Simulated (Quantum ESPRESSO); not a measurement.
TiTeS: equation of state with LDA

The system is TiTeS.

```
Te Ti S
1.0
     3.60350    0.00000    0.00000
    -1.80175    3.12072    0.00000
     0.00000    0.00000    6.52559
Te Ti S
1 1 1
Direct
  0.00000 0.00000 0.74701
  0.33333 0.66667 0.03327
  0.66667 0.33333 0.21972
```

The cell comes from a database or a generator and needn't be the stable form of this composition.

```json
{
  "Program": "Quantum ESPRESSO 7.5",
  "Task": "equation of state",
  "Functional": "LDA",
  "Potentials or basis": "GBRV 1.5 LDA",
  "Cutoff": "612 eV",
  "Density cutoff": "4898 eV",
  "k mesh": "9 × 9 × 4",
  "Occupations": "fermi-dirac, width 0.05 eV",
  "Spin": "no spin polarisation",
  "Form of the LDA correlation": "PZ81",
  "Mixing beta": "0.5",
  "Most SCF iterations": "120",
  "SCF threshold": "6e-10 Ry"
}
```

```
Equilibrium volume                        : 22.99 Å³/atom (rough: see the caveat)
Bulk modulus at fixed shape and positions : 85 GPa (rough)
```

Energy against volume, from the lowest point:
| volume (Å³/atom) | energy (meV/atom) |
| --- | --- |
| 22.994 | 0.00 |
| 23.483 | 2.69 |
| 23.972 | 10.32 |
| 24.461 | 22.37 |
| 24.950 | 38.38 |
| 25.440 | 57.93 |
| 25.929 | 80.67 |

All runs of the series together: 3 min on 2 threads of Arm Neoverse V2, on a shared host.

Caveat: the minimum lies near or beyond the end of the volumes run; the cell was scaled at fixed shape and fractional positions, which overstates the stiffness of a crystal with free parameters, most of all of layers and chains. Spin-orbit coupling is left out, which matters for the levels of Te.
